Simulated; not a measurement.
# ZrPRu: one candidate structure, part 2 of 2

Where does ZrPRu go from the start given, structure listed in a database for this formula (Pnma, No. 62)?

DFT PBE, scalar-relativistic, plane waves, PAW.

## (3) The relaxation

Input file input.yaml:

```yaml
crystal:
  lattice:
    - [6.45151209, 0.0, 0.0]
    - [0.0, 3.88284096, 0.0]
    - [0.0, 0.0, 7.31373868]
  atoms:
    - { symbol: Zr, position: [0.52104925, 0.75, 0.31829143] }
    - { symbol: Zr, position: [0.97895075, 0.25, 0.81829143] }
    - { symbol: Zr, position: [0.02104925, 0.75, 0.18170857] }
    - { symbol: Zr, position: [0.47895075, 0.25, 0.68170857] }
    - { symbol: P, position: [0.72402085, 0.25, 0.12061058] }
    - { symbol: P, position: [0.22402085, 0.25, 0.37938942] }
    - { symbol: P, position: [0.27597915, 0.75, 0.87938942] }
    - { symbol: P, position: [0.77597915, 0.75, 0.62061058] }
    - { symbol: Ru, position: [0.34910665, 0.25, 0.0609926] }
    - { symbol: Ru, position: [0.84910665, 0.25, 0.4390074] }
    - { symbol: Ru, position: [0.15089335, 0.75, 0.5609926] }
    - { symbol: Ru, position: [0.65089335, 0.75, 0.9390074] }
basis:
  ecutwfc: 420
kpoints:
  mp_grid: { grid: [6, 10, 6] }
hamiltonian:
  xc: pbe
scf:
  occupations: { method: gaussian, width: 0.1 }
output:
  forces: true
  stress: true
  eigenvalues: true
relax:
  adjacent_minimum: "off"
  f_tol: 0.01
  max_steps: 80
  cell: { stress_tol: 0.05 }
```

Run with:

```sh
$ dft run input.yaml --threads 1 --pin off --max-ram 2560MiB --backend cpu --events-out ev --progress --plain --runs-dir out
```

What it wrote:

```text
Warning: RAYON_NUM_THREADS=1 ignored (pool sized by the plan → 1); use --threads N
Engine: dft, aarch64-unknown-linux-gnu
Pseudopotentials: kind: paw
Pseudopotential: Zr, paw, valence charge 12, recommended cutoff 420 eV (normal), Zr.paw
Pseudopotential: P, paw, valence charge 5, recommended cutoff 420 eV (normal), P.paw
Pseudopotential: Ru, paw, valence charge 16, recommended cutoff 420 eV (normal), Ru.paw
Functional definition: PBE
  parameter kappa = 0.804
  parameter beta = 0.06672455060314922
  exchange = pbe_x(kappa = kappa, mu = beta*pi^2/3)
  correlation = pbe_c(beta = beta)
Crystal: 12 atoms, lattice volume = 183.211 Å³
Basis set: ecut = 420 eV, 3613 PW (Γ), exchange–correlation on 90×54×100 points (8 copies of the dense FFT grid, shifted against one another)
Bands: 80, of which v1, the nominal top of the filled ones, is band 66 counted from 1 (65 counted from 0)
Symmetry: 8 space group operations
Space group: Pnma (ITA 62), of the structure as read, at distance tolerance 5.7e-5 Å
k-points: 96 of 360
Non-local potential: Zr, projectors of the file, l = 0: 3, l = 1: 2, l = 2: 2, l = 3: 2
Non-local potential: P, projectors of the file, l = 0: 2, l = 1: 2, l = 2: 2
Non-local potential: Ru, projectors of the file, l = 0: 3, l = 1: 2, l = 2: 2, l = 3: 1
PAW form: soft (Blöchl's): semilocal exchange-correlation on the pseudo side does not see the compensation charge
PAW one-centre angular grid: Zr, 590 points (default); XC on 64 Gauss nodes
PAW one-centre angular grid: P, 110 points (default); XC on 64 Gauss nodes
PAW one-centre angular grid: Ru, 590 points (default); XC on 64 Gauss nodes
Initial density: superposition of atomic densities (neutral atoms: chi_scale 0, normalization atom), corrected by the library's trained network
Initial wavefunctions: pseudopotential atomic-orbital guess
Functional: x = pbe(κ = 0.804, μ = 0.2195149727645171), c = pbe(β = 0.06672455060314922)
SCF iter   1: F=—  HF=-43286.540819 eV  |F-HF|=—  |Δ(HF+E_count)|=         —  Δρ=4.66e-3  dr2=2.05e-2  ethr=1.77e-3  ⟨swp⟩=6.0  Hψ=26935  notcnv=0
preconditioner: auto → Kerker (q_TF=auto, 2.583 Å⁻¹)  [metal: Δε(μ)=0.003 eV  Ē_g=6.153 eV  σ=0.100 eV  W_gap=0.02  n_scr=56 (ndim 8)  ℏωp=22.6 eV  f_vac=0.000  D(μ)=7.71/eV (n_scr^D=72)]
SCF iter   2: F=—  HF=-43286.540536 eV  |F-HF|=—  |Δ(HF+E_count)|=   2.83e-4  Δρ=2.58e-3  dr2=7.68e-3  ethr=1.56e-5  ⟨swp⟩=2.1  Hψ=12414  notcnv=0
SCF iter   3: F=—  HF=-43286.540159 eV  |F-HF|=—  |Δ(HF+E_count)|=   3.77e-4  Δρ=4.72e-4  dr2=3.87e-4  ethr=5.82e-6  ⟨swp⟩=2.4  Hψ=11693  notcnv=0
SCF iter   4: F=—  HF=-43286.540115 eV  |F-HF|=—  |Δ(HF+E_count)|=   4.39e-5  Δρ=1.70e-4  dr2=4.37e-5  ethr=2.94e-7  ⟨swp⟩=2.2  Hψ=11867  notcnv=0
SCF iter   5: F=—  HF=-43286.540166 eV  |F-HF|=—  |Δ(HF+E_count)|=   5.08e-5  Δρ=2.82e-5  dr2=1.19e-6  ethr=3.31e-8  ⟨swp⟩=2.0  Hψ=10259  notcnv=0
SCF iter   6: F=-43286.540166 eV  HF=-43286.540166 eV  |F-HF|=2.58e-9  |Δ(HF+E_count)|=   1.96e-8  Δρ=4.91e-6  dr2=3.43e-8  ethr=7.58e-11  ⟨swp⟩=7.9  Hψ=33873  notcnv=0
SCF 1 converged in 6 iterations: F = -43286.540166 eV  dr2 = 3.43e-8
relax step   1: F+E_penalty+E_count = -43286.54016599 eV  Δ(F+E_penalty+E_count) = +0.000e0 eV  max|allowed force component| = 4.960e-2 eV/Å  Δτ_max = 0.0000 Å  P = +1.953 GPa  Ω = 183.211 Å³  (6 SCF iters, dr2 threshold 1.00e-7 eV, accepted)
Crystal: 12 atoms, lattice volume = 186.235 Å³
Basis set: ecut = 420 eV, 3637 PW (Γ), exchange–correlation on 90×54×100 points (8 copies of the dense FFT grid, shifted against one another)
Initial density: handed on by an earlier stage of this run
Initial wavefunctions: those handed on with the density
iter 1 solved again at ethr=3.42e-5 eV; its pass at ethr=3.10e-3 eV (dr2=4.52e-2 eV) is discarded
SCF iter   1: F=—  HF=-43286.545996 eV  |F-HF|=—  |Δ(HF+E_count)|=         —  Δρ=3.77e-3  dr2=4.67e-2  ethr=3.42e-5  ⟨swp⟩=1.5  Hψ=33823  notcnv=0
preconditioner: auto → Kerker (q_TF=auto, 2.576 Å⁻¹)  [metal: Δε(μ)=0.003 eV  Ē_g=6.081 eV  σ=0.100 eV  W_gap=0.02  n_scr=56 (ndim 8)  ℏωp=22.4 eV  f_vac=0.000  D(μ)=8.24/eV (n_scr^D=72)]
SCF iter   2: F=—  HF=-43286.540489 eV  |F-HF|=—  |Δ(HF+E_count)|=   5.51e-3  Δρ=1.70e-3  dr2=9.36e-3  ethr=3.42e-5  ⟨swp⟩=1.0  Hψ=7680  notcnv=0
SCF iter   3: F=—  HF=-43286.538928 eV  |F-HF|=—  |Δ(HF+E_count)|=   1.56e-3  Δρ=3.23e-4  dr2=2.53e-4  ethr=7.09e-6  ⟨swp⟩=2.0  Hψ=9209  notcnv=0
SCF iter   4: F=—  HF=-43286.538925 eV  |F-HF|=—  |Δ(HF+E_count)|=   3.52e-6  Δρ=5.97e-5  dr2=8.74e-6  ethr=1.91e-7  ⟨swp⟩=2.0  Hψ=13621  notcnv=0
iter 5 did not close the SCF: its close was put off for the readings that it lacked (scf_convergence_deferred on its scf_iter line)
SCF iter   5: F=-43286.538923 eV  HF=-43286.538923 eV  |F-HF|=5.79e-7  |Δ(HF+E_count)|=   1.60e-6  Δρ=1.95e-5  dr2=9.52e-7  ethr=6.62e-9  ⟨swp⟩=2.4  Hψ=11856  notcnv=0
SCF iter   6: F=-43286.538923 eV  HF=-43286.538923 eV  |F-HF|=6.76e-8  |Δ(HF+E_count)|=   2.17e-7  Δρ=5.94e-6  dr2=9.05e-8  ethr=7.21e-10  ⟨swp⟩=3.2  Hψ=27472  notcnv=0
SCF 2 converged in 6 iterations: F = -43286.538923 eV  dr2 = 9.05e-8
relax step   2: F+E_penalty+E_count = -43286.53892301 eV  Δ(F+E_penalty+E_count) = +1.243e-3 eV  max|allowed force component| = 1.472e-1 eV/Å  Δτ_max = 0.0166 Å  P = -1.594 GPa  Ω = 186.235 Å³  energy of the carried Pulay correction = -9.193e-4 eV  (6 SCF iters, dr2 threshold 1.20e-6 eV, rejected (line search))
Crystal: 12 atoms, lattice volume = 184.515 Å³
Basis set: ecut = 420 eV, 3629 PW (Γ), exchange–correlation on 90×54×100 points (8 copies of the dense FFT grid, shifted against one another)
iter 1 solved again at ethr=1.12e-5 eV; its pass at ethr=3.10e-3 eV (dr2=1.48e-2 eV) is discarded
SCF iter   1: F=—  HF=-43286.554145 eV  |F-HF|=—  |Δ(HF+E_count)|=         —  Δρ=2.28e-3  dr2=1.44e-2  ethr=1.12e-5  ⟨swp⟩=1.0  Hψ=33581  notcnv=0
preconditioner: auto → Kerker (q_TF=auto, 2.580 Å⁻¹)  [metal: Δε(μ)=0.003 eV  Ē_g=6.122 eV  σ=0.100 eV  W_gap=0.02  n_scr=56 (ndim 8)  ℏωp=22.5 eV  f_vac=0.000  D(μ)=7.82/eV (n_scr^D=72)]
SCF iter   2: F=—  HF=-43286.552024 eV  |F-HF|=—  |Δ(HF+E_count)|=   2.12e-3  Δρ=1.13e-3  dr2=3.55e-3  ethr=1.09e-5  ⟨swp⟩=1.0  Hψ=7680  notcnv=0
SCF iter   3: F=—  HF=-43286.551207 eV  |F-HF|=—  |Δ(HF+E_count)|=   8.17e-4  Δρ=2.02e-4  dr2=1.21e-4  ethr=2.69e-6  ⟨swp⟩=2.0  Hψ=10320  notcnv=0
SCF iter   4: F=—  HF=-43286.551174 eV  |F-HF|=—  |Δ(HF+E_count)|=   3.32e-5  Δρ=4.62e-5  dr2=7.37e-6  ethr=9.19e-8  ⟨swp⟩=2.0  Hψ=14037  notcnv=0
SCF iter   5: F=—  HF=-43286.551226 eV  |F-HF|=—  |Δ(HF+E_count)|=   5.25e-5  Δρ=1.56e-5  dr2=5.74e-7  ethr=5.59e-9  ⟨swp⟩=2.5  Hψ=11007  notcnv=0
SCF iter   6: F=—  HF=-43286.551226 eV  |F-HF|=—  |Δ(HF+E_count)|=   1.36e-7  Δρ=4.57e-6  dr2=2.86e-8  ethr=4.35e-10  ⟨swp⟩=2.0  Hψ=10599  notcnv=0
SCF iter   7: F=—  HF=-43286.551226 eV  |F-HF|=—  |Δ(HF+E_count)|=   2.99e-9  Δρ=7.67e-7  dr2=7.92e-10  ethr=2.17e-11  ⟨swp⟩=2.2  Hψ=13311  notcnv=0
SCF iter   8: F=-43286.551226 eV  HF=-43286.551226 eV  |F-HF|=2.91e-11  |Δ(HF+E_count)|=  7.28e-12  Δρ=1.97e-7  dr2=7.03e-11  ethr=1.00e-12  ⟨swp⟩=4.2  Hψ=27306  notcnv=0
SCF 3 converged in 8 iterations: F = -43286.551226 eV  dr2 = 7.03e-11
relax step   3: F+E_penalty+E_count = -43286.55122591 eV  Δ(F+E_penalty+E_count) = -1.106e-2 eV  max|allowed force component| = 2.769e-2 eV/Å  Δτ_max = 0.0027 Å  P = +0.389 GPa  Ω = 184.515 Å³  energy of the carried Pulay correction = -3.985e-4 eV  (8 SCF iters, accepted)
[... 12 lines left out ...]
relax step   4: F+E_penalty+E_count = -43286.55216957 eV  Δ(F+E_penalty+E_count) = -9.437e-4 eV  max|allowed force component| = 5.180e-3 eV/Å  Δτ_max = 0.0054 Å  P = +0.061 GPa  Ω = 184.766 Å³  energy of the carried Pulay correction = -4.746e-4 eV  (6 SCF iters, dr2 threshold 8.62e-7 eV, accepted)
[... 12 lines left out ...]
relax step   5: F+E_penalty+E_count = -43286.55221669 eV  Δ(F+E_penalty+E_count) = -4.713e-5 eV  max|allowed force component| = 3.210e-3 eV/Å  Δτ_max = 0.0011 Å  P = -0.000 GPa  Ω = 184.820 Å³  energy of the carried Pulay correction = -4.911e-4 eV  (6 SCF iters, dr2 threshold 4.89e-8 eV, accepted)
Initial wavefunctions: pseudopotential atomic-orbital guess (no wavefunctions were taken with the density)
iter 1 solved again at ethr=3.07e-7 eV; its pass at ethr=3.10e-3 eV (dr2=4.05e-4 eV) is discarded
SCF iter   1: F=—  HF=-43286.552637 eV  |F-HF|=—  |Δ(HF+E_count)|=         —  Δρ=2.02e-5  dr2=9.55e-8  ethr=3.07e-7  ⟨swp⟩=3.0  Hψ=45021  notcnv=0
eigensolver tolerance schedule: the retry pair's looser diagonalisation over-reported the residual by 4237.07 of it (diagonalisation noise at 0.72 of the residual, at the tolerance the schedule requests for it); recorded, not acted on — ethr = c·dr2/N_el stays at c = 1.0e-1
preconditioner: auto → Kerker (q_TF=auto, 2.579 Å⁻¹)  [metal: Δε(μ)=0.006 eV  Ē_g=6.113 eV  σ=0.100 eV  W_gap=0.03  n_scr=56 (ndim 8)  ℏωp=22.5 eV  f_vac=0.000  D(μ)=7.95/eV (n_scr^D=72)]
SCF iter   2: F=—  HF=-43286.552694 eV  |F-HF|=—  |Δ(HF+E_count)|=   5.74e-5  Δρ=1.07e-5  dr2=2.56e-8  ethr=7.24e-11  ⟨swp⟩=2.6  Hψ=14871  notcnv=0
SCF iter   3: F=—  HF=-43286.552695 eV  |F-HF|=—  |Δ(HF+E_count)|=   1.36e-7  Δρ=7.32e-7  dr2=3.02e-10  ethr=1.94e-11  ⟨swp⟩=2.0  Hψ=14010  notcnv=0
iter 4 did not close the SCF: its close was put off for the readings that it lacked (scf_convergence_deferred on its scf_iter line)
SCF iter   4: F=-43286.552695 eV  HF=-43286.552695 eV  |F-HF|=7.28e-12  |Δ(HF+E_count)|=  1.60e-10  Δρ=1.79e-7  dr2=2.74e-11  ethr=1.00e-12  ⟨swp⟩=1.0  Hψ=7680  notcnv=0
iter 5 did not close the SCF: its close was put off for the readings that it lacked (scf_convergence_deferred on its scf_iter line)
SCF iter   5: F=-43286.552695 eV  HF=-43286.552695 eV  |F-HF|=7.28e-12  |Δ(HF+E_count)|=  7.28e-12  Δρ=8.37e-8  dr2=5.20e-12  ethr=1.00e-12  ⟨swp⟩=1.0  Hψ=7680  notcnv=0
iter 6 did not close the SCF: its close was put off for the readings that it lacked (scf_convergence_deferred on its scf_iter line)
SCF iter   6: F=-43286.552695 eV  HF=-43286.552695 eV  |F-HF|=1.46e-11  |Δ(HF+E_count)|=  1.46e-11  Δρ=2.78e-8  dr2=8.18e-13  ethr=1.00e-12  ⟨swp⟩=1.0  Hψ=7680  notcnv=0
iter 7 did not close the SCF: its close was put off for the readings that it lacked (scf_convergence_deferred on its scf_iter line)
SCF iter   7: F=-43286.552695 eV  HF=-43286.552695 eV  |F-HF|=1.46e-11  |Δ(HF+E_count)|=  1.46e-11  Δρ=8.71e-9  dr2=6.14e-14  ethr=1.00e-12  ⟨swp⟩=1.0  Hψ=7680  notcnv=0
SCF iter   8: F=-43286.552695 eV  HF=-43286.552695 eV  |F-HF|=1.46e-11  |Δ(HF+E_count)|=    0.00e0  Δρ=7.30e-10  dr2=1.04e-15  ethr=1.00e-12  ⟨swp⟩=2.0  Hψ=16206  notcnv=0
SCF 6 converged in 8 iterations: F = -43286.552695 eV  dr2 = 1.04e-15
relax step   6: F+E_penalty+E_count = -43286.55269461 eV  Δ(F+E_penalty+E_count) = -4.779e-4 eV  max|allowed force component| = 3.208e-3 eV/Å  Δτ_max = 0.0000 Å  P = -0.001 GPa  Ω = 184.820 Å³  stress off target by 3.36e-2 GPa  SCF on the basis re-selected at this cell (its energy is not comparable with the rows above)  (8 SCF iters)
basis re-selected at this cell: Δ(F+E_penalty+E_count) = -4.779e-4 eV, ΔP = -0.001 GPa vs the last step (what re-selecting the basis moved, of the pressure what is left beyond the Pulay correction that the steps carried, after the strain that the cell walked since its last selection, with what the two solves' SCF thresholds leave and, on support functions, any second-order correction that the steps lacked; it is no measure of the basis error at this ecutwfc). This SCF's stress stands 3.36e-2 GPa from its target on what of the cell is left free (relax.cell.stress_tol is 5.00e-2 GPa) and its largest allowed force component is 3.21e-3 eV/Å (relax.f_tol is 1.00e-2 eV/Å): within both
SCF converged after 8 iterations
Free energy (F): -43286.552695 eV
Harris-Foulkes:  -43286.552695 eV  (|F-HF|=1.46e-11)
Internal energy: -43286.512948 eV  (E = F + TS)
E sigma→0 (E₀):  -43286.532821 eV
Entropy (-TS):   -0.039747 eV (-3.312 meV/atom)
Fermi energy:    17.651642 eV
--- Per-component energies (eV) ---
  E_band       = -584.547991
  E_kinetic    = 3703.241463
  E_local      = -9200.106264  (includes V_loc(G=0)·N_el)
  E_nonlocal   = 1821.861901
  E_hartree    = 3157.804208
  E_xc         = -1670.677295
  E_vxc        = -1985.282000  (∫ρ·V_xc dr)
  E_paw        = -27937.479979  (= ΣΔE_a)
  E_vpaw       = -1239.870923  (= ΣTr[D̂ρ^β])
  E_aug_tail   = -0.000585  (compensation charges beyond the density's cutoff)
  E_ewald      = -13161.156395
  E_smearing   = -0.039747  (= −TS)
  E_closure    = -0.000000  (closes the sum)
  Σ components = -43286.552695   (vs F -43286.552695, Δ=0.00e0)
--- Forces (eV/Å), atoms counted from 1 ---
  atom   1  Zr     0.00002317    -0.00000000    -0.00127372
  atom   2  Zr    -0.00002317     0.00000000    -0.00127372
  atom   3  Zr     0.00002317    -0.00000000     0.00127372
  atom   4  Zr    -0.00002317     0.00000000     0.00127372
  atom   5  P     -0.00114321    -0.00000000    -0.00320771
  atom   6  P     -0.00114321    -0.00000000     0.00320771
  atom   7  P      0.00114321     0.00000000     0.00320771
  atom   8  P      0.00114321     0.00000000    -0.00320771
  atom   9  Ru     0.00022781    -0.00000000     0.00154883
  atom  10  Ru     0.00022781     0.00000000    -0.00154883
  atom  11  Ru    -0.00022781     0.00000000     0.00154883
  atom  12  Ru    -0.00022781     0.00000000    -0.00154883
  max |Σ_I F_I| component: 1.73e-17 eV/Å
--- Stress (GPa, compression-positive) ---
        0.014608      -0.000000      -0.000000
       -0.000000      -0.033630       0.000000
       -0.000000       0.000000       0.016623
  P = ⅓ Tr σ = -0.0008 GPa (-0.008 kbar)
--- Band table (eV; the first three rows and the last of 96) ---
  k-point 0: bands = ["-54.7884", "-54.7883", "-54.7643", "-54.7643", "-31.1856", "-31.1617", "-31.1554", "-31.1280", "-24.9171", "-24.9157", "-24.9117", "-24.9094", "-24.8592", "-24.8549", "-24.8410", "-24.8393", "-24.7420", "-24.7402", "-24.7278", "-24.7274", "-9.4760", "-9.4276", "-9.3404", "-9.3350", "-9.3124", "-9.2765", "-9.2096", "-9.1690", "-9.1550", "-9.1047", "-9.0932", "-9.0916", "5.0773", "6.1498", "6.4866", "6.4992", "11.4493", "11.5154", "11.9369", "12.0499", "12.1799", "12.3135", "12.4409", "12.5738", "12.6799", "12.9731", "13.9555", "14.0281", "14.2126", "14.2976", "14.6961", "14.8681", "15.0748", "15.0857", "15.5328", "15.7930", "15.8019", "16.0778", "16.3197", "16.4791", "16.4836", "16.5131", "16.8550", "17.1629", "17.5033", "17.7103", "17.7610", "18.3550", "18.8324", "18.8657", "19.0811", "19.2858", "19.3168", "19.6497", "20.1758", "20.2270", "20.3413", "20.6455", "20.7997", "20.8175"]
  k-point 1: bands = ["-54.7884", "-54.7883", "-54.7643", "-54.7643", "-31.1849", "-31.1670", "-31.1498", "-31.1289", "-24.9170", "-24.9159", "-24.9115", "-24.9095", "-24.8589", "-24.8552", "-24.8409", "-24.8394", "-24.7418", "-24.7403", "-24.7277", "-24.7274", "-9.4728", "-9.4303", "-9.3395", "-9.3339", "-9.3109", "-9.2807", "-9.2050", "-9.1707", "-9.1510", "-9.1080", "-9.0950", "-9.0935", "5.1397", "6.0612", "6.4961", "6.5019", "11.4950", "11.6239", "11.8481", "11.9473", "12.1986", "12.2670", "12.5317", "12.5776", "12.6208", "13.1016", "13.8723", "14.0664", "14.1008", "14.3115", "14.7419", "14.8232", "15.0373", "15.2765", "15.4206", "15.8034", "15.9260", "16.0764", "16.1524", "16.4415", "16.4779", "16.6369", "16.7734", "16.9021", "17.6245", "17.7719", "17.9127", "18.2711", "18.6597", "18.8122", "19.1846", "19.2960", "19.3707", "19.6470", "20.1183", "20.3211", "20.4548", "20.4736", "20.7143", "21.1125"]
  k-point 2: bands = ["-54.7884", "-54.7883", "-54.7643", "-54.7643", "-31.1827", "-31.1736", "-31.1426", "-31.1317", "-24.9169", "-24.9162", "-24.9110", "-24.9098", "-24.8581", "-24.8560", "-24.8406", "-24.8397", "-24.7415", "-24.7406", "-24.7277", "-24.7275", "-9.4638", "-9.4387", "-9.3366", "-9.3323", "-9.3066", "-9.2900", "-9.1949", "-9.1759", "-9.1408", "-9.1165", "-9.0987", "-9.0977", "5.3150", "5.8408", "6.5078", "6.5082", "11.5852", "11.7036", "11.8614", "11.8836", "12.1497", "12.2694", "12.4021", "12.4857", "12.8377", "13.3447", "13.5301", "13.8737", "14.3127", "14.4076", "14.6643", "14.7052", "15.1563", "15.3876", "15.6564", "15.7369", "15.7727", "15.8654", "16.1782", "16.3041", "16.3314", "16.5682", "16.8926", "17.0006", "17.5928", "17.7497", "18.1262", "18.3058", "18.3728", "18.8360", "18.9770", "19.4795", "19.6866", "19.7422", "20.1366", "20.1508", "20.3404", "20.3712", "20.6430", "21.2158"]
  k-point 95: bands = ["-54.7760", "-54.7760", "-54.7760", "-54.7760", "-31.1532", "-31.1532", "-31.1532", "-31.1532", "-24.9143", "-24.9143", "-24.9143", "-24.9143", "-24.8685", "-24.8685", "-24.8685", "-24.8685", "-24.7245", "-24.7245", "-24.7245", "-24.7245", "-9.4099", "-9.4099", "-9.4099", "-9.4099", "-9.2810", "-9.2810", "-9.2810", "-9.2810", "-9.1329", "-9.1329", "-9.1329", "-9.1329", "6.3824", "6.3824", "6.3824", "6.3824", "11.5870", "11.5870", "11.5870", "11.5870", "12.8727", "12.8727", "12.8727", "12.8727", "13.3270", "13.3270", "13.3270", "13.3270", "14.7279", "14.7279", "14.7279", "14.7279", "15.3424", "15.3424", "15.3424", "15.3424", "15.8272", "15.8272", "15.8272", "15.8272", "16.3712", "16.3712", "16.3712", "16.3712", "17.5024", "17.5024", "17.5024", "17.5024", "19.0628", "19.0628", "19.0628", "19.0628", "20.1403", "20.1403", "20.1403", "20.1403", "21.1984", "21.1984", "21.1984", "21.1984"]
--- Relaxed structure (5 steps of the walk, 4 accepted, 1 SCFs on fresh bases) ---
  F+E_penalty+E_count = -43286.55269461 eV   max|allowed force component| = 3.208e-3 eV/Å   (the final SCF, on the basis selected at the relaxed cell)
  cell:  # Å, volume = 184.8199 Å³
    - [6.461179752863501, 0.0, 0.0]
    - [0.0, 3.8889146829817074, 0.0]
    - [0.0, 0.0, 7.355436713206051]
  atoms:
    - { symbol: Zr, position: [0.5220203937309985, 0.75, 0.31877232123059673] }
    - { symbol: Zr, position: [0.9779796062690016, 0.24999999999999997, 0.8187723212305968] }
    - { symbol: Zr, position: [0.02202039373099848, 0.75, 0.1812276787694033] }
    - { symbol: Zr, position: [0.4779796062690015, 0.24999999999999997, 0.6812276787694032] }
    - { symbol: P, position: [0.7246516211808264, 0.24999999999999997, 0.12147269824239658] }
    - { symbol: P, position: [0.22465162118082618, 0.24999999999999997, 0.3785273017576034] }
    - { symbol: P, position: [0.2753483788191738, 0.75, 0.8785273017576034] }
    - { symbol: P, position: [0.7753483788191736, 0.75, 0.6214726982423968] }
    - { symbol: Ru, position: [0.34921746965767164, 0.24999999999999997, 0.06046097065238613] }
    - { symbol: Ru, position: [0.8492174696576716, 0.24999999999999997, 0.43953902934761396] }
    - { symbol: Ru, position: [0.15078253034232844, 0.75, 0.5604609706523861] }
    - { symbol: Ru, position: [0.6507825303423285, 0.75, 0.939539029347614] }
```

Wall time 8.1 min (1 thread of Arm Neoverse V2, shared host); peak memory 1.1 GiB.

Step by step:

```csv
step,energy from step 1 (eV/cell),largest force component (eV/Å),pressure (GPa),volume (Å³)
1,0.0000,0.0496,1.95,183.21
2,0.0012,0.1472,-1.59,186.23
3,-0.0111,0.0277,0.39,184.52
4,-0.0120,0.0052,0.06,184.77
5,-0.0121,0.0032,0.00,184.82
6,-0.0125,0.0032,0.00,184.82
```

Step 1 is the start. Step 6 repeats the geometry before it on a plane-wave basis chosen anew for that cell, so its energy need not be comparable with the rows above. Step 2 was tried and not accepted.

|  | before | after | change |
| --- | --- | --- | --- |
| a (Å) | 6.452 | 6.461 | +0.1 % |
| b (Å) | 3.883 | 3.889 | +0.2 % |
| c (Å) | 7.314 | 7.355 | +0.6 % |
| volume (Å³/atom) | 15.27 | 15.40 | +0.9 % |
| shortest distance (Å) | 2.399 | 2.408 | +0.4 % |
| space group (0.01 Å) | Pnma | Pnma | same |

Forces and stress were held to the start's 8 operations: a distortion of lower symmetry was not tested.

## (4) Results

What follows sums up all 2 parts. Changes of volume or cell count from the first structure of part 1.

Formation energies count from the elements, computed with the same settings in runs not shown here.

```
                          quantity                                                                      value
                              cell  a = 6.461 Å, b = 3.889 Å, c = 7.355 Å, α = 90.00°, β = 90.00°, γ = 90.00°
                       space group                                                              Pnma (No. 62)
                            volume                                                              15.40 Å³/atom
                   gap on the mesh                                                               none (metal)
formation energy from the elements                                                             -1.145 eV/atom
```

**Reading.** The space group stayed Pnma, and from the first guess the volume went from 15.27 to 15.40 Å³/atom. With -1.14 eV/atom it lies under the elements, which doesn't yet make it stable against other compounds of them.
